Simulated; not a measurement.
# AlNi2: optical response

Aim: for AlNi2, relax to small forces and stress, compute the optical spectrum, estimate band transport and compute the clamped-ion elastic constants.

Program: an electronic-structure code. Level of theory: DFT PBE, scalar-relativistic, plane waves, PAW. These are calculated values, not measurements.

## Step 1: The structure to begin with

The structure is trigonal, space group P-3m1 (No. 164). Conventional cell: a = 4.024 Å, b = 4.024 Å, c = 4.971 Å, α = 90.00°, β = 90.00°, γ = 120.00°. Al (site symmetry 3m) has 8 Ni at 2.40 to 2.51 Å as nearest neighbours. Ni (site symmetry 3m) has 5 Al at 2.40 to 2.51 Å and 3 Ni at 2.51 Å as nearest neighbours. Around Ni (site symmetry -3m) lie 8 Ni at 2.49 to 2.51 Å and 6 Al at 2.78 Å. Ni (site symmetry -3m) is surrounded by 8 Ni at 2.49 to 2.79 Å and 6 Al at 2.51 Å.

Coordinates:

```cif
data_structure
_symmetry_space_group_name_H-M 'P 1'
_symmetry_Int_Tables_number 1
_cell_length_a 4.0243
_cell_length_b 4.0243
_cell_length_c 4.9708
_cell_angle_alpha 90.000
_cell_angle_beta 90.000
_cell_angle_gamma 120.000
_cell_volume 69.72
loop_
_atom_site_label
_atom_site_type_symbol
_atom_site_fract_x
_atom_site_fract_y
_atom_site_fract_z
_atom_site_occupancy
Al1 Al 0.33333 0.66667 0.19316 1
Al2 Al 0.66667 0.33333 0.80684 1
Ni1 Ni 0.33333 0.66667 0.68907 1
Ni2 Ni 0.66667 0.33333 0.31093 1
Ni3 Ni 0.00000 0.00000 0.50000 1
Ni4 Ni 0.00000 0.00000 0.00000 1
```

It goes back to an entry of the Materials Project, which need not be the stable form.

This cell was relaxed beforehand with the same method: volume 11.62 Å³/atom, gap on the mesh none (metal).

## Step 2: A stricter relaxation, with the smearing for a metal

Response runs need a geometry at rest under their own mesh and occupations; hence this stricter relaxation.

Input file input.yaml:

```yaml
crystal:
  lattice:
    - [4.0242581518, 0.0, 0.0]
    - [-2.0121290759, 3.4851097908, 0.0]
    - [0.0, 0.0, 4.9708130137]
  atoms:
    - { symbol: Al, position: [0.3333333333, 0.6666666667, 0.1931627655] }
    - { symbol: Al, position: [0.6666666667, 0.3333333333, 0.8068372345] }
    - { symbol: Ni, position: [0.3333333333, 0.6666666667, 0.6890654085] }
    - { symbol: Ni, position: [0.6666666667, 0.3333333333, 0.3109345915] }
    - { symbol: Ni, position: [0.0, 0.0, 0.5] }
    - { symbol: Ni, position: [0.0, 0.0, 0.0] }
basis:
  ecutwfc: 420
kpoints:
  mp_grid: { grid: [12, 12, 8] }
hamiltonian:
  xc: pbe
scf:
  occupations: { method: fermi_dirac, width: 0.15 }
output:
  forces: true
  stress: true
  eigenvalues: true
relax:
  adjacent_minimum: "off"
  f_tol: 0.001
  max_steps: 60
  cell: { stress_tol: 0.01 }
```

Started as:

```sh
$ dft run input.yaml --threads 2 --pin off --max-ram 7168MiB --backend cpu --events-out ev --progress --plain --runs-dir out
```

Standard output:

```text
Warning: RAYON_NUM_THREADS=2 ignored (pool sized by the plan → 2); use --threads N
band count auto-derived: 48 (N_el = 78.0; filled up to band 39; 47 by the electrons, moments and atoms)
Engine: dft, x86_64-unknown-linux-gnu
Pseudopotentials: kind: paw
Pseudopotential: Al, paw, valence charge 3, recommended cutoff 420 eV (normal), Al.paw
Pseudopotential: Ni, paw, valence charge 18, recommended cutoff 420 eV (normal), Ni.paw
Functional definition: PBE
  parameter kappa = 0.804
  parameter beta = 0.06672455060314922
  exchange = pbe_x(kappa = kappa, mu = beta*pi^2/3)
  correlation = pbe_c(beta = beta)
Crystal: 6 atoms, lattice volume = 69.716 Å³
Basis set: ecut = 420 eV, 1385 PW (Γ), exchange–correlation on 54×54×72 points (8 copies of the dense FFT grid, shifted against one another)
Bands: 48, of which v1, the nominal top of the filled ones, is band 39 counted from 1 (38 counted from 0)
Symmetry: 12 space group operations
Space group: P-3m1 (ITA 164), of the structure as read, at distance tolerance 4.1e-5 Å
k-points: 131 of 1152
Non-local potential: Al, projectors of the file, l = 0: 2, l = 1: 2, l = 2: 1
Non-local potential: Ni, projectors of the file, l = 0: 3, l = 1: 2, l = 2: 3, l = 3: 1
PAW form: soft (Blöchl's): semilocal exchange-correlation on the pseudo side does not see the compensation charge
PAW one-centre angular grid: Al, 110 points (default); XC on 64 Gauss nodes
PAW one-centre angular grid: Ni, 590 points (default); XC on 64 Gauss nodes
Initial density: superposition of atomic densities (neutral atoms: chi_scale 0, normalization atom), corrected by the library's trained network
Initial wavefunctions: pseudopotential atomic-orbital guess
Functional: x = pbe(κ = 0.804, μ = 0.2195149727645171), c = pbe(β = 0.06672455060314922)
SCF iter   1: F=—  HF=-24436.998674 eV  |F-HF|=—  |Δ(HF+E_count)|=         —  Δρ=1.18e-2  dr2=8.00e-2  ethr=1.77e-3  ⟨swp⟩=6.2  Hψ=23844  notcnv=0  defer=26
preconditioner: auto → Kerker (q_TF=auto, 2.780 Å⁻¹)  [metal: Δε(μ)=0.006 eV  Ē_g=7.192 eV  σ=0.150 eV  W_gap=0.01  n_scr=22 (ndim 8)  ℏωp=30.2 eV  f_vac=0.000  D(μ)=3.80/eV (n_scr^D=40)]
SCF iter   2: F=—  HF=-24436.993981 eV  |F-HF|=—  |Δ(HF+E_count)|=   4.69e-3  Δρ=4.36e-3  dr2=1.31e-2  ethr=1.03e-4  ⟨swp⟩=1.3  Hψ=7439  notcnv=0  defer=29
SCF iter   3: F=—  HF=-24436.993002 eV  |F-HF|=—  |Δ(HF+E_count)|=   9.79e-4  Δρ=7.13e-4  dr2=5.17e-4  ethr=1.68e-5  ⟨swp⟩=1.4  Hψ=6262  notcnv=0  defer=29
SCF iter   4: F=—  HF=-24436.992968 eV  |F-HF|=—  |Δ(HF+E_count)|=   3.45e-5  Δρ=2.41e-4  dr2=2.77e-5  ethr=6.63e-7  ⟨swp⟩=2.6  Hψ=9600  notcnv=0  defer=29
SCF iter   5: F=—  HF=-24436.992904 eV  |F-HF|=—  |Δ(HF+E_count)|=   6.38e-5  Δρ=1.39e-4  dr2=1.11e-5  ethr=3.55e-8  ⟨swp⟩=2.5  Hψ=10215  notcnv=0  defer=29
SCF iter   6: F=—  HF=-24436.992902 eV  |F-HF|=—  |Δ(HF+E_count)|=   1.36e-6  Δρ=3.31e-5  dr2=8.80e-7  ethr=1.43e-8  ⟨swp⟩=2.5  Hψ=10361  notcnv=0  defer=29
SCF iter   7: F=-24436.992902 eV  HF=-24436.992902 eV  |F-HF|=3.24e-8  |Δ(HF+E_count)|=   8.42e-8  Δρ=7.50e-6  dr2=3.87e-8  ethr=1.28e-10  ⟨swp⟩=7.4  Hψ=27652  notcnv=0
SCF 1 converged in 7 iterations: F = -24436.992902 eV  dr2 = 3.87e-8
relax step   1: F+E_penalty+E_count = -24436.99290228 eV  Δ(F+E_penalty+E_count) = +0.000e0 eV  max|allowed force component| = 3.428e-2 eV/Å  Δτ_max = 0.0000 Å  P = +0.432 GPa  Ω = 69.716 Å³  (7 SCF iters, dr2 threshold 1.00e-7 eV, accepted)
Crystal: 6 atoms, lattice volume = 69.811 Å³
Initial density: handed on by an earlier stage of this run
Initial wavefunctions: those handed on with the density
iter 1 solved again at ethr=9.30e-8 eV; its pass at ethr=3.10e-3 eV (dr2=7.25e-5 eV) is discarded
SCF iter   1: F=—  HF=-24436.993328 eV  |F-HF|=—  |Δ(HF+E_count)|=         —  Δρ=3.30e-4  dr2=6.76e-5  ethr=9.30e-8  ⟨swp⟩=2.0  Hψ=25606  notcnv=0
preconditioner: auto → Kerker (q_TF=auto, 2.779 Å⁻¹)  [metal: Δε(μ)=0.006 eV  Ē_g=7.190 eV  σ=0.150 eV  W_gap=0.01  n_scr=22 (ndim 8)  ℏωp=30.1 eV  f_vac=0.000  D(μ)=3.81/eV (n_scr^D=40)]
SCF iter   2: F=—  HF=-24436.993258 eV  |F-HF|=—  |Δ(HF+E_count)|=   6.96e-5  Δρ=1.34e-4  dr2=1.82e-5  ethr=8.67e-8  ⟨swp⟩=1.0  Hψ=6288  notcnv=0
SCF iter   3: F=—  HF=-24436.993254 eV  |F-HF|=—  |Δ(HF+E_count)|=   4.04e-6  Δρ=4.48e-5  dr2=2.41e-6  ethr=2.34e-8  ⟨swp⟩=2.0  Hψ=8765  notcnv=0
iter 4 did not close the SCF: its close was put off for the readings that it lacked (scf_convergence_deferred on its scf_iter line)
SCF iter   4: F=-24436.993253 eV  HF=-24436.993253 eV  |F-HF|=2.64e-7  |Δ(HF+E_count)|=   4.83e-7  Δρ=2.03e-5  dr2=3.11e-7  ethr=3.09e-9  ⟨swp⟩=2.0  Hψ=8291  notcnv=0
iter 5 did not close the SCF: its close was put off for the readings that it lacked (scf_convergence_deferred on its scf_iter line)
SCF iter   5: F=-24436.993253 eV  HF=-24436.993253 eV  |F-HF|=3.59e-8  |Δ(HF+E_count)|=   5.60e-8  Δρ=7.10e-6  dr2=3.35e-8  ethr=3.99e-10  ⟨swp⟩=2.6  Hψ=9075  notcnv=0
SCF iter   6: F=-24436.993253 eV  HF=-24436.993253 eV  |F-HF|=7.57e-10  |Δ(HF+E_count)|=   1.63e-9  Δρ=1.56e-6  dr2=1.16e-9  ethr=4.30e-11  ⟨swp⟩=1.9  Hψ=18191  notcnv=0
SCF 2 converged in 6 iterations: F = -24436.993253 eV  dr2 = 1.16e-9
relax step   2: F+E_penalty+E_count = -24436.99325334 eV  Δ(F+E_penalty+E_count) = -3.511e-4 eV  max|allowed force component| = 2.748e-2 eV/Å  Δτ_max = 0.0017 Å  P = +0.192 GPa  Ω = 69.811 Å³  energy of the carried Pulay correction = -3.540e-5 eV  (6 SCF iters, dr2 threshold 6.00e-7 eV, accepted)
Crystal: 6 atoms, lattice volume = 69.914 Å³
iter 1 solved again at ethr=3.38e-7 eV; its pass at ethr=3.10e-3 eV (dr2=2.63e-4 eV) is discarded
SCF iter   1: F=—  HF=-24436.993623 eV  |F-HF|=—  |Δ(HF+E_count)|=         —  Δρ=6.51e-4  dr2=2.47e-4  ethr=3.38e-7  ⟨swp⟩=2.0  Hψ=26664  notcnv=0
preconditioner: auto → Kerker (q_TF=auto, 2.779 Å⁻¹)  [metal: Δε(μ)=0.009 eV  Ē_g=7.179 eV  σ=0.150 eV  W_gap=0.01  n_scr=22 (ndim 8)  ℏωp=30.1 eV  f_vac=0.000  D(μ)=3.83/eV (n_scr^D=40)]
SCF iter   2: F=—  HF=-24436.993599 eV  |F-HF|=—  |Δ(HF+E_count)|=   2.41e-5  Δρ=2.72e-4  dr2=6.74e-5  ethr=3.17e-7  ⟨swp⟩=1.0  Hψ=6288  notcnv=0
SCF iter   3: F=—  HF=-24436.993507 eV  |F-HF|=—  |Δ(HF+E_count)|=   9.12e-5  Δρ=8.31e-5  dr2=7.90e-6  ethr=8.64e-8  ⟨swp⟩=2.3  Hψ=10252  notcnv=0
SCF iter   4: F=—  HF=-24436.993506 eV  |F-HF|=—  |Δ(HF+E_count)|=   1.54e-6  Δρ=4.14e-5  dr2=1.24e-6  ethr=1.01e-8  ⟨swp⟩=2.0  Hψ=8337  notcnv=0
iter 5 did not close the SCF: its close was put off for the readings that it lacked (scf_convergence_deferred on its scf_iter line)
SCF iter   5: F=-24436.993506 eV  HF=-24436.993506 eV  |F-HF|=1.71e-7  |Δ(HF+E_count)|=   1.74e-7  Δρ=1.54e-5  dr2=1.52e-7  ethr=1.59e-9  ⟨swp⟩=2.1  Hψ=9064  notcnv=0
SCF iter   6: F=-24436.993506 eV  HF=-24436.993506 eV  |F-HF|=5.70e-9  |Δ(HF+E_count)|=   1.03e-8  Δρ=3.24e-6  dr2=5.52e-9  ethr=1.95e-10  ⟨swp⟩=2.7  Hψ=21111  notcnv=0
SCF 3 converged in 6 iterations: F = -24436.993506 eV  dr2 = 5.52e-9
relax step   3: F+E_penalty+E_count = -24436.99350570 eV  Δ(F+E_penalty+E_count) = -2.524e-4 eV  max|allowed force component| = 1.341e-2 eV/Å  Δτ_max = 0.0042 Å  P = -0.074 GPa  Ω = 69.914 Å³  energy of the carried Pulay correction = -7.378e-5 eV  (6 SCF iters, dr2 threshold 2.01e-7 eV, accepted)
[... 11 lines left out ...]
relax step   4: F+E_penalty+E_count = -24436.99357543 eV  Δ(F+E_penalty+E_count) = -6.973e-5 eV  max|allowed force component| = 6.925e-3 eV/Å  Δτ_max = 0.0025 Å  P = -0.069 GPa  Ω = 69.909 Å³  energy of the carried Pulay correction = -7.184e-5 eV  (6 SCF iters, dr2 threshold 1.97e-8 eV, accepted)
[... 11 lines left out ...]
relax step   5: F+E_penalty+E_count = -24436.99359437 eV  Δ(F+E_penalty+E_count) = -1.895e-5 eV  max|allowed force component| = 9.849e-3 eV/Å  Δτ_max = 0.0023 Å  P = -0.006 GPa  Ω = 69.883 Å³  energy of the carried Pulay correction = -6.220e-5 eV  (6 SCF iters, dr2 threshold 1.89e-8 eV, accepted)
[... 11 lines left out ...]
relax step   6: F+E_penalty+E_count = -24436.99360929 eV  Δ(F+E_penalty+E_count) = -1.491e-5 eV  max|allowed force component| = 4.759e-4 eV/Å  Δτ_max = 0.0011 Å  P = +0.003 GPa  Ω = 69.877 Å³  energy of the carried Pulay correction = -6.016e-5 eV  (6 SCF iters, dr2 threshold 6.06e-9 eV, accepted)
Initial wavefunctions: pseudopotential atomic-orbital guess (no wavefunctions were taken with the density)
iter 1 solved again at ethr=1.10e-7 eV; its pass at ethr=3.10e-3 eV (dr2=8.56e-5 eV) is discarded
SCF iter   1: F=—  HF=-24436.993736 eV  |F-HF|=—  |Δ(HF+E_count)|=         —  Δρ=4.34e-6  dr2=7.47e-9  ethr=1.10e-7  ⟨swp⟩=3.0  Hψ=39024  notcnv=0
eigensolver tolerance schedule: the retry pair's looser diagonalisation over-reported the residual by 11452.85 of it (diagonalisation noise at 0.68 of the residual, at the tolerance the schedule requests for it); recorded, not acted on — ethr = c·dr2/N_el stays at c = 1.0e-1
preconditioner: auto → Kerker (q_TF=auto, 2.779 Å⁻¹)  [metal: Δε(μ)=0.012 eV  Ē_g=7.183 eV  σ=0.150 eV  W_gap=0.02  n_scr=22 (ndim 8)  ℏωp=30.1 eV  f_vac=0.000  D(μ)=3.84/eV (n_scr^D=40)]
SCF iter   2: F=—  HF=-24436.993665 eV  |F-HF|=—  |Δ(HF+E_count)|=   7.06e-5  Δρ=1.95e-6  dr2=9.95e-10  ethr=9.58e-12  ⟨swp⟩=3.0  Hψ=14052  notcnv=0
SCF iter   3: F=—  HF=-24436.993665 eV  |F-HF|=—  |Δ(HF+E_count)|=  1.16e-10  Δρ=1.12e-6  dr2=5.00e-10  ethr=1.28e-12  ⟨swp⟩=2.0  Hψ=9047  notcnv=0
SCF iter   4: F=—  HF=-24436.993665 eV  |F-HF|=—  |Δ(HF+E_count)|=  3.27e-11  Δρ=4.38e-7  dr2=1.13e-10  ethr=1.00e-12  ⟨swp⟩=2.4  Hψ=8320  notcnv=0
SCF iter   5: F=—  HF=-24436.993665 eV  |F-HF|=—  |Δ(HF+E_count)|=  1.09e-11  Δρ=1.90e-7  dr2=3.87e-11  ethr=1.00e-12  ⟨swp⟩=1.0  Hψ=6288  notcnv=0
SCF iter   6: F=—  HF=-24436.993665 eV  |F-HF|=—  |Δ(HF+E_count)|=  7.28e-12  Δρ=1.18e-7  dr2=1.18e-11  ethr=1.00e-12  ⟨swp⟩=1.0  Hψ=6288  notcnv=0
iter 7 did not close the SCF: its close was put off for the readings that it lacked (scf_convergence_deferred on its scf_iter line)
SCF iter   7: F=-24436.993665 eV  HF=-24436.993665 eV  |F-HF|=7.28e-12  |Δ(HF+E_count)|=  7.28e-12  Δρ=4.86e-8  dr2=1.94e-12  ethr=1.00e-12  ⟨swp⟩=1.0  Hψ=6288  notcnv=0
iter 8 did not close the SCF: its close was put off for the readings that it lacked (scf_convergence_deferred on its scf_iter line)
SCF iter   8: F=-24436.993665 eV  HF=-24436.993665 eV  |F-HF|=1.46e-11  |Δ(HF+E_count)|=  7.28e-12  Δρ=1.30e-8  dr2=1.31e-13  ethr=1.00e-12  ⟨swp⟩=1.0  Hψ=6288  notcnv=0
iter 9 did not close the SCF: its close was put off for the readings that it lacked (scf_convergence_deferred on its scf_iter line)
SCF iter   9: F=-24436.993665 eV  HF=-24436.993665 eV  |F-HF|=3.64e-12  |Δ(HF+E_count)|=  3.64e-12  Δρ=2.48e-9  dr2=4.28e-15  ethr=1.00e-12  ⟨swp⟩=1.0  Hψ=6288  notcnv=0
iter 10 did not close the SCF: its close was put off for the readings that it lacked (scf_convergence_deferred on its scf_iter line)
SCF iter  10: F=-24436.993665 eV  HF=-24436.993665 eV  |F-HF|=1.09e-11  |Δ(HF+E_count)|=  7.28e-12  Δρ=1.40e-9  dr2=1.35e-15  ethr=1.00e-12  ⟨swp⟩=1.0  Hψ=6288  notcnv=0
SCF iter  11: F=-24436.993665 eV  HF=-24436.993665 eV  |F-HF|=0.00e0  |Δ(HF+E_count)|=    0.00e0  Δρ=1.87e-10  dr2=5.70e-17  ethr=1.00e-12  ⟨swp⟩=2.0  Hψ=14013  notcnv=0
SCF 7 converged in 11 iterations: F = -24436.993665 eV  dr2 = 5.70e-17
relax step   7: F+E_penalty+E_count = -24436.99366536 eV  Δ(F+E_penalty+E_count) = -5.607e-5 eV  max|allowed force component| = 4.847e-4 eV/Å  Δτ_max = 0.0000 Å  P = +0.003 GPa  Ω = 69.877 Å³  stress off target by 5.68e-3 GPa  SCF on the basis re-selected at this cell (its energy is not comparable with the rows above)  (11 SCF iters)
basis re-selected at this cell: Δ(F+E_penalty+E_count) = -5.607e-5 eV, ΔP = +0.000 GPa vs the last step (what re-selecting the basis moved, of the pressure what is left beyond the Pulay correction that the steps carried, after the strain that the cell walked since its last selection, with what the two solves' SCF thresholds leave and, on support functions, any second-order correction that the steps lacked; it is no measure of the basis error at this ecutwfc). This SCF's stress stands 5.68e-3 GPa from its target on what of the cell is left free (relax.cell.stress_tol is 1.00e-2 GPa) and its largest allowed force component is 4.85e-4 eV/Å (relax.f_tol is 1.00e-3 eV/Å): within both
SCF converged after 11 iterations
Free energy (F): -24436.993665 eV
Harris-Foulkes:  -24436.993665 eV  (|F-HF|=0.00e0)
Internal energy: -24436.691089 eV  (E = F + TS)
E sigma→0 (E₀):  -24436.842377 eV
Entropy (-TS):   -0.302576 eV (-50.429 meV/atom)
Fermi energy:    15.026691 eV
--- Per-component energies (eV) ---
  E_band       = -1294.998950
  E_kinetic    = 1187.664075
  E_local      = -16804.669100  (includes V_loc(G=0)·N_el)
  E_nonlocal   = 2570.595725
  E_hartree    = 7189.122777
  E_xc         = -421.743904
  E_vxc        = -499.361248  (∫ρ·V_xc dr)
  E_paw        = -7463.858449  (= ΣΔE_a)
  E_vpaw       = -2127.475789  (= ΣTr[D̂ρ^β])
  E_aug_tail   = 0.001832  (compensation charges beyond the density's cutoff)
  E_ewald      = -10693.804046
  E_smearing   = -0.302576  (= −TS)
  E_closure    = 0.000000  (closes the sum)
  Σ components = -24436.993665   (vs F -24436.993665, Δ=0.00e0)
--- Forces (eV/Å), atoms counted from 1 ---
  atom   1  Al    -0.00000000    -0.00000000     0.00048470
  atom   2  Al     0.00000000     0.00000000    -0.00048470
  atom   3  Ni     0.00000000     0.00000000    -0.00005648
  atom   4  Ni    -0.00000000    -0.00000000     0.00005648
  atom   5  Ni     0.00000000     0.00000000     0.00000000
  atom   6  Ni     0.00000000    -0.00000000     0.00000000
  max |Σ_I F_I| component: 3.70e-17 eV/Å
--- Stress (GPa, compression-positive) ---
        0.001696       0.000000       0.000000
        0.000000       0.001696       0.000000
        0.000000       0.000000       0.005676
  P = ⅓ Tr σ = 0.0030 GPa (0.030 kbar)
--- Band table (eV; the first three rows and the last of 131) ---
  k-point 0: bands = ["-88.1281", "-88.0645", "-88.0629", "-87.8325", "-48.5456", "-48.5456", "-48.5290", "-48.5079", "-48.4986", "-48.4646", "-48.4646", "-48.4639", "-48.4639", "-48.2443", "-48.2176", "-48.2176", "4.6337", "9.8267", "10.0449", "11.3369", "11.3369", "11.8274", "11.8274", "11.9836", "12.2238", "12.2238", "12.4151", "12.4151", "13.4570", "13.4570", "13.6256", "13.7179", "13.7179", "13.7425", "14.3429", "14.3429", "14.4806", "14.4806", "15.6410", "18.0604", "18.0604", "18.6947", "18.6947", "19.5676", "21.4667", "21.5273", "21.5766", "21.5766"]
  k-point 1: bands = ["-88.1281", "-88.0645", "-88.0628", "-87.8325", "-48.5456", "-48.5456", "-48.5275", "-48.5074", "-48.4987", "-48.4650", "-48.4650", "-48.4635", "-48.4635", "-48.2462", "-48.2176", "-48.2176", "4.7294", "8.9767", "10.6915", "11.3444", "11.3444", "11.7705", "11.7705", "12.0601", "12.2708", "12.2708", "12.4196", "12.4196", "13.4488", "13.4488", "13.5627", "13.7539", "13.7539", "13.8531", "14.3371", "14.3371", "14.4602", "14.4602", "15.8727", "18.1468", "18.1468", "18.7343", "18.7343", "19.5660", "21.1550", "21.2971", "21.2971", "21.7681"]
  k-point 2: bands = ["-88.1281", "-88.0645", "-88.0628", "-87.8325", "-48.5455", "-48.5455", "-48.5242", "-48.5061", "-48.4991", "-48.4655", "-48.4655", "-48.4631", "-48.4631", "-48.2508", "-48.2176", "-48.2176", "5.0121", "7.9866", "11.1473", "11.3605", "11.3605", "11.6765", "11.6765", "12.2716", "12.3082", "12.3082", "12.4587", "12.4587", "13.4546", "13.4546", "13.5083", "13.8272", "13.8272", "13.8685", "14.3230", "14.3230", "14.4053", "14.4053", "16.6792", "18.3895", "18.3895", "18.8505", "18.8505", "19.5673", "20.7331", "20.7331", "20.8051", "21.9407"]
  k-point 130: bands = ["-88.1279", "-88.0635", "-88.0635", "-87.8331", "-48.5474", "-48.5474", "-48.5172", "-48.5046", "-48.5046", "-48.4652", "-48.4652", "-48.4622", "-48.4622", "-48.2530", "-48.2180", "-48.2180", "9.0083", "9.0083", "9.8510", "9.8510", "9.9885", "10.6796", "12.2971", "12.2971", "12.3903", "12.6105", "12.6105", "12.7273", "12.8955", "12.8955", "13.3027", "13.4797", "13.5317", "13.5317", "14.1707", "14.1707", "14.2889", "14.4867", "14.4867", "14.6923", "15.0476", "15.0476", "22.8987", "22.9367", "22.9367", "23.1775", "23.1775", "23.7014"]
--- Relaxed structure (6 steps of the walk, 6 accepted, 1 SCFs on fresh bases) ---
  F+E_penalty+E_count = -24436.99366536 eV   max|allowed force component| = 4.847e-4 eV/Å   (the final SCF, on the basis selected at the relaxed cell)
  cell:  # Å, volume = 69.8773 Å³
    - [4.02981517584792, -8.53691054523973e-33, 4.841110712912267e-19]
    - [-2.01490758792396, 3.489922314840354, -2.4205553564561505e-19]
    - [5.979799313297067e-19, 1.240576068626859e-33, 4.968613429975793]
  atoms:
    - { symbol: Al, position: [0.33333333333333326, 0.6666666666666665, 0.1917087217905484] }
    - { symbol: Al, position: [0.6666666666666665, 0.33333333333333326, 0.8082912782094513] }
    - { symbol: Ni, position: [0.33333333333333326, 0.6666666666666665, 0.6869776410689818] }
    - { symbol: Ni, position: [0.6666666666666665, 0.33333333333333326, 0.31302235893101815] }
    - { symbol: Ni, position: [-9.62964972193618e-35, -6.015463263358557e-35, 0.49999999999999994] }
    - { symbol: Ni, position: [-9.904300717155654e-35, -3.5402008679095835e-35, -7.45221639287028e-20] }
```

Run time: 1.7 min. Hardware: 2 threads of Intel Xeon at 2.70GHz, shared host; peak memory 0.64 GiB.

Relaxation path:

```csv
step,energy from step 1 (eV/cell),largest force component (eV/Å),pressure (GPa),volume (Å³)
1,0.0000,0.0343,0.43,69.72
2,-0.0004,0.0275,0.19,69.81
3,-0.0006,0.0134,-0.07,69.91
4,-0.0007,0.0069,-0.07,69.91
5,-0.0007,0.0098,-0.01,69.88
6,-0.0007,0.0005,0.00,69.88
7,-0.0008,0.0005,0.00,69.88
```

Step 1 is the start. Step 7 repeats the geometry before it on a plane-wave basis chosen anew for that cell, so its energy need not be comparable with the rows above.

|  | before | after | change |
| --- | --- | --- | --- |
| a (Å) | 4.024 | 4.030 | +0.1 % |
| b (Å) | 4.024 | 4.030 | +0.1 % |
| c (Å) | 4.971 | 4.969 | 0.0 % |
| volume (Å³/atom) | 11.62 | 11.65 | +0.2 % |
| shortest distance (Å) | 2.396 | 2.403 | +0.3 % |
| space group (0.01 Å) | P-3m1 | P-3m1 | same |

The run keeps the 12 symmetry operations of the start, so it could not have lowered the symmetry.

(Part 1 of 2 ends here.)
